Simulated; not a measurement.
# H₄OS₂Si: single points with varied inputs, part 2 of 2

Gaussian basis; the settings change from run to run. The steps go on from the part before.

## Step 7: PBE0-DH/def2-SVP

Options: charge -1, multiplicity 2, high accuracy.

File in.yaml:

```yaml
crystal:
  periodic: [false, false, false]
  atoms:
    - {symbol: O, position_ang: [-0.808886, 1.456750, -0.751428]}
    - {symbol: Si, position_ang: [0.070771, 0.521184, 0.261607]}
    - {symbol: S, position_ang: [1.617279, -0.361257, -0.917386]}
    - {symbol: S, position_ang: [-1.003315, -1.002078, 1.298286]}
    - {symbol: H, position_ang: [-1.227516, 1.038692, -1.506030]}
    - {symbol: H, position_ang: [0.550872, 1.436940, 1.313678]}
    - {symbol: H, position_ang: [1.910534, -1.302668, -0.005730]}
    - {symbol: H, position_ang: [-1.017438, -1.844664, 0.251203]}
basis:
  gaussian: {orbitals: def2-SVP}
total_charge: -1
magnetization: {spin_polarized: true, initial_magnetization: 1}
hamiltonian: {xc: {name: PBE0-DH}}
accuracy: high
```

The run is started by

```bash
> dft run in.yaml --threads 2 --pin off --events-out ev --progress --plain --max-ram 4352MiB
```

The program printed (excerpt; [...] marks lines left out):

```text
Functional definition: PBE0-DH
  name "PBE0-DH"
  cite "Brémond & Adamo, J. Chem. Phys. 135, 024106 (2011) doi:10.1063/1.3604569"
  cite "Perdew, Burke & Ernzerhof, Phys. Rev. Lett. 77, 3865 (1996) doi:10.1103/PhysRevLett.77.3865"
[...]
1842 factors; integrals over basis functions are off by at most 7.7e-9 eV
[...]
mean field -31632.51751603 eV, -1162.4735774236 hartree, gradient 5.9e-8 eV, S^2 0.755731; 6 other end points of the search recorded, 0 dependent functions left out
16 core orbitals not correlated: weight in the atoms' cores, before any rotation towards them, 1.000 or more for the frozen orbitals, at most 0.000 for the correlated occupied ones
reference -31632.51751783 eV, -1162.4735774897 hartree; 14, 13 occupied and 58, 59 virtual orbitals, 1842 factors
second order -19.28605770 eV of doubles, -0.00000000 eV of singles
Total energy: -31634.92827504 eV, -1162.5621711832 hartree
```

It took 13 s on 2 threads of Arm Neoverse V2, shared host; peak memory 0.46 GiB.

⟨S²⟩ 0.756.

## Step 8: r2SCAN0/def2-mTZVP

Set apart from the defaults: atoms shaken by 0.08 Å, density fitting with def2-universal-jkfit, a grid of angular degree 47, D3(BJ) dispersion, high accuracy, the search for lower states set to off.

File in.yaml:

```yaml
crystal:
  periodic: [false, false, false]
  atoms:
    - {symbol: O, position_ang: [-0.702605, 1.374961, -0.735511]}
    - {symbol: Si, position_ang: [-0.025544, 0.545674, 0.219940]}
    - {symbol: S, position_ang: [1.694279, -0.335644, -0.914825]}
    - {symbol: S, position_ang: [-1.044396, -0.881532, 1.320499]}
    - {symbol: H, position_ang: [-1.204654, 1.151679, -1.647557]}
    - {symbol: H, position_ang: [0.664250, 1.476252, 1.416478]}
    - {symbol: H, position_ang: [1.962550, -1.291522, -0.055036]}
    - {symbol: H, position_ang: [-1.086778, -1.862361, 0.261646]}
basis:
  gaussian: {orbitals: def2-mTZVP, fitting: {mean_field: def2-universal-jkfit}, final_grid: {core_spheres: 20, valence_spheres: 16, degree: 47}}
hamiltonian: {xc: {name: r2SCAN0}, dispersion: d3bj}
accuracy: high
scf: {lower_state_search: off}
output: {forces: true}
```

The command is unchanged.

The program printed (excerpt; [...] marks lines left out):

```text
Warning: the engine holds no damping parameters fitted to this dispersion correction and functional, so the run takes those fitted to r2scan0 beside the three-body term, which d3bj leaves out (hamiltonian.dispersion, under Limitations)
Functional definition: r2SCAN0
  name "r2SCAN0"
  cite "Bursch, Neugebauer, Ehlert & Grimme, J. Chem. Phys. 156, 134105 (2022) doi:10.1063/5.0086040"
  cite "Furness, Kaplan, Ning, Perdew & Sun, J. Phys. Chem. Lett. 11, 8208 (2020) doi:10.1021/acs.jpclett.0c02405"
  cite "Furness, Kaplan, Ning, Perdew & Sun, J. Phys. Chem. Lett. 11, 9248 (2020) doi:10.1021/acs.jpclett.0c03077"
  parent r2scan
[...]
533 factors; integrals over basis functions are off by at most 8.8e-1 eV
[...]
mean field -31658.98258392 eV, -1163.4461507300 hartree, gradient 2.3e-8 eV, S^2 0.000000; 0 other end points of the search recorded, 0 dependent functions left out
[...]
reference -31658.98258459 eV, -1163.4461507545 hartree; 29, 29 occupied and 73, 73 virtual orbitals, 533 factors
Total energy: -31659.05686395 eV, -1163.4488804707 hartree
Atom 0 at    -0.702605     1.374961    -0.735511 Å, force    -7.552005     5.559447   -10.824901 eV/Å
Atom 1 at    -0.025544     0.545674     0.219940 Å, force     8.212433    -4.564975     7.884385 eV/Å
Atom 2 at     1.694279    -0.335644    -0.914825 Å, force    -1.102050     0.839463    -0.113279 eV/Å
Atom 3 at    -1.044396    -0.881532     1.320499 Å, force    -0.612988    -2.142211    -1.013665 eV/Å
Atom 4 at    -1.204654     1.151679    -1.647557 Å, force     2.076903     0.847610     3.705390 eV/Å
Atom 5 at     0.664250     1.476252     1.416478 Å, force    -1.232811    -1.176343    -1.700813 eV/Å
Atom 6 at     1.962550    -1.291522    -0.055036 Å, force     0.224807    -0.675311     0.636135 eV/Å
Atom 7 at    -1.086778    -1.862361     0.261646 Å, force    -0.014289     1.312320     1.426749 eV/Å
Dipole moment:    -0.446655    -0.148486    -0.338490 e Å
Checks for a lower state left out: stability, starts, cluster_reference, orbital_swaps, neighbouring_geometries, increment
```

Wall time 2.4 s (2 threads of Arm Neoverse V2, shared host).

Largest force 14.322 eV/Å, dipole 2.78 D.

## Step 9: RPBE/def2-SVPD

This run has atoms shaken by 0.15 Å.

File in.yaml:

```yaml
crystal:
  periodic: [false, false, false]
  atoms:
    - {symbol: O, position_ang: [-0.856304, 1.374205, -0.777527]}
    - {symbol: Si, position_ang: [0.129915, 0.607261, 0.426881]}
    - {symbol: S, position_ang: [1.479302, -0.450544, -1.177546]}
    - {symbol: S, position_ang: [-0.878231, -1.080608, 1.488760]}
    - {symbol: H, position_ang: [-1.228960, 0.946262, -1.581053]}
    - {symbol: H, position_ang: [0.553121, 1.420572, 1.066888]}
    - {symbol: H, position_ang: [1.533351, -1.278188, -0.004904]}
    - {symbol: H, position_ang: [-1.014472, -1.634129, 0.455625]}
basis:
  gaussian: {orbitals: def2-SVPD}
hamiltonian: {xc: {name: RPBE}}
```

The command is unchanged.

The program printed:

```text
Functional definition: RPBE
  name "RPBE"
  cite "Hammer, Hansen & Nørskov, Phys. Rev. B 59, 7413 (1999) doi:10.1103/PhysRevB.59.7413"
  cite "Perdew, Burke & Ernzerhof, Phys. Rev. Lett. 77, 3865 (1996) doi:10.1103/PhysRevLett.77.3865"
  parameter kappa = 0.804
  parameter beta = 0.06672455060314922
  exchange = rpbe_x(kappa = kappa, mu = beta*pi^2/3)
  correlation = pbe_c(beta = beta)
1209 factors; their error is unknown
mean field evaluation 1: about -31639.8196 eV, gradient 5.9e1 eV
mean field evaluation 2: about -31572.4483 eV, gradient 1.7e2 eV
mean field evaluation 4: about -31646.0573 eV, gradient 1.5e1 eV
mean field evaluation 8: about -31646.7048 eV, gradient 1.5e-1 eV
mean field evaluation 16: about -31646.6830 eV, gradient 1.1e-4 eV
mean field -31646.68300814 eV, -1162.9941496568 hartree, gradient 7.4e-5 eV, S^2 0.000000; 0 other end points of the search recorded, 0 dependent functions left out
reference -31646.68306338 eV, -1162.9941516872 hartree; 29, 29 occupied and 104, 104 virtual orbitals, 1209 factors
Total energy: -31646.68306338 eV, -1162.9941516872 hartree
```

It took 1.7 s on 2 threads of Arm Neoverse V2, shared host.

## Step 10: revPBE0/def2-SVP

File in.yaml:

```yaml
crystal:
  periodic: [false, false, false]
  atoms:
    - {symbol: O, position_ang: [-0.808886, 1.456750, -0.751428]}
    - {symbol: Si, position_ang: [0.070771, 0.521184, 0.261607]}
    - {symbol: S, position_ang: [1.617279, -0.361257, -0.917386]}
    - {symbol: S, position_ang: [-1.003315, -1.002078, 1.298286]}
    - {symbol: H, position_ang: [-1.227516, 1.038692, -1.506030]}
    - {symbol: H, position_ang: [0.550872, 1.436940, 1.313678]}
    - {symbol: H, position_ang: [1.910534, -1.302668, -0.005730]}
    - {symbol: H, position_ang: [-1.017438, -1.844664, 0.251203]}
basis:
  gaussian: {orbitals: def2-SVP}
hamiltonian: {xc: {name: revPBE0}}
output: {forces: true}
```

The command is unchanged.

The program printed (excerpt; [...] marks lines left out):

```text
Functional definition: revPBE0
  name "revPBE0"
  cite "Zhang & Yang, Phys. Rev. Lett. 80, 890 (1998) doi:10.1103/PhysRevLett.80.890"
  cite "Adamo & Barone, J. Chem. Phys. 110, 6158 (1999) doi:10.1063/1.478522"
  cite "Perdew, Burke & Ernzerhof, Phys. Rev. Lett. 77, 3865 (1996) doi:10.1103/PhysRevLett.77.3865"
[...]
825 factors; integrals over basis functions are off by at most 1.2e-3 eV
[...]
mean field -31646.41135429 eV, -1162.9841665621 hartree, gradient 1.6e-5 eV, S^2 0.000000; 0 other end points of the search recorded, 0 dependent functions left out
[...]
reference -31646.41138132 eV, -1162.9841675556 hartree; 29, 29 occupied and 59, 59 virtual orbitals, 825 factors
Total energy: -31646.41138132 eV, -1162.9841675556 hartree
Atom 0 at    -0.808886     1.456750    -0.751428 Å, force    -0.389398     0.502118    -0.367506 eV/Å
Atom 1 at     0.070771     0.521184     0.261607 Å, force     0.332373    -0.071606     0.407796 eV/Å
Atom 2 at     1.617279    -0.361257    -0.917386 Å, force     0.177628    -0.025250    -0.278526 eV/Å
Atom 3 at    -1.003315    -1.002078     1.298286 Å, force    -0.134717    -0.112456     0.288719 eV/Å
Atom 4 at    -1.227516     1.038692    -1.506030 Å, force    -0.076621    -0.050202    -0.142927 eV/Å
Atom 5 at     0.550872     1.436940     1.313678 Å, force     0.041701     0.069278     0.114230 eV/Å
Atom 6 at     1.910534    -1.302668    -0.005730 Å, force     0.083442    -0.159144     0.121661 eV/Å
Atom 7 at    -1.017438    -1.844664     0.251203 Å, force    -0.034408    -0.152740    -0.143447 eV/Å
Dipole moment:    -0.077750    -0.288038    -0.193501 e Å
```

Run time: 1.4 s. Hardware: 2 threads of Arm Neoverse V2, shared host.

Largest force 0.734 eV/Å, dipole 1.71 D.

## Step 11: The runs in one table

```csv
level,charge,multiplicity,geometry,functions,energy (eV),time
wB97X/pcseg-2,0,1,relaxed,188,-31665.327,26 s
HSE06/def2-TZVP,-1,2,"relaxed, point charge",166,-31658.868,40 s
revPBE0/STO-3G,0,1,shaken,36,-31283.267,0.65 s
revPBE/STO-3G,0,1,relaxed,36,-31294.943,0.5 s
B2PLYP/def2-mTZVP,0,1,shaken,102,-31650.254,16 s
PBE0-DH/def2-SVP,-1,2,relaxed,88,-31634.928,13 s
r2SCAN0/def2-mTZVP,0,1,shaken,102,-31659.057,2.4 s
RPBE/def2-SVPD,0,1,shaken,133,-31646.683,1.7 s
revPBE0/def2-SVP,0,1,relaxed,88,-31646.411,1.4 s
```

## Step 12: Outcome

This closing draws on all 2 parts.

```
                                         quantity                  value
                                             runs                      9
                                         quickest   revPBE/STO-3G, 0.5 s
                                          slowest  HSE06/def2-TZVP, 40 s
spread of total energies, same state and geometry               370.4 eV
                  dipole, same state and geometry         1.22 to 1.71 D
```

**Reading.** Run time spans a factor of 80, from revPBE/STO-3G to HSE06/def2-TZVP. The jobs differ in tasks and options as well as level. Total energies at one charge and spin differ by 370 eV between levels, so only differences within one level mean anything. At the PBE0-D4/def2-TZVP geometry and in the same state, runs without warnings or point charges leave forces up to 4.36 eV/Å (revPBE/STO-3G), against 70.1 eV/Å where the atoms were moved. At that geometry and state the dipole changes by 40 % between the lowest and highest value.
